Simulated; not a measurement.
# CuNiPd: equation of state with LDA

CuNiPd:

```xyz
3
Lattice="2.6592 0.0000 0.0000 -1.3296 2.3029 0.0000 0.0000 0.0000 6.3528" Properties=species:S:1:pos:R:3 pbc="T T T"
Pd    0.0000    1.5353    4.2246
Cu    0.0000    0.0000    0.0809
Ni    1.3296    0.7676    2.0473
```

The cell comes from a database or a generator and needn't be the stable form of this composition.

```yaml
Program: an electronic-structure code
Task: equation of state
Functional: LDA
Potentials_or_basis: built-in PAW
Cutoff: 420 eV
Density_cutoff: 1680 eV
k_mesh: 11 × 11 × 4
Occupations: fermi-dirac, width 0.05 eV
Spin: collinear spin, ferromagnetic start
Starting_moments: "[0.0, 0.6, 1.0] μB"
```

The equilibrium volume is 11.88 Å³/atom (rough: see the caveat) and the bulk modulus at fixed shape and positions is 220 GPa (rough).

Energy against volume, from the lowest point:
| volume (Å³/atom) | energy (meV/atom) |
| --- | --- |
| 12.190 | 0.00 |
| 12.449 | 11.75 |
| 12.709 | 29.27 |
| 12.968 | 51.81 |
| 13.227 | 78.73 |
| 13.487 | 109.47 |
| 13.746 | 143.49 |

All runs of the series together: 76 s on 2 threads of Intel(R) Xeon(R) Platinum 8375C CPU @ 2.90GHz (Ice Lake), on a shared host.

Caveat: the minimum lies near or beyond the end of the volumes run; the cell was scaled at fixed shape and fractional positions, which overstates the stiffness of a crystal with free parameters, most of all of layers and chains.
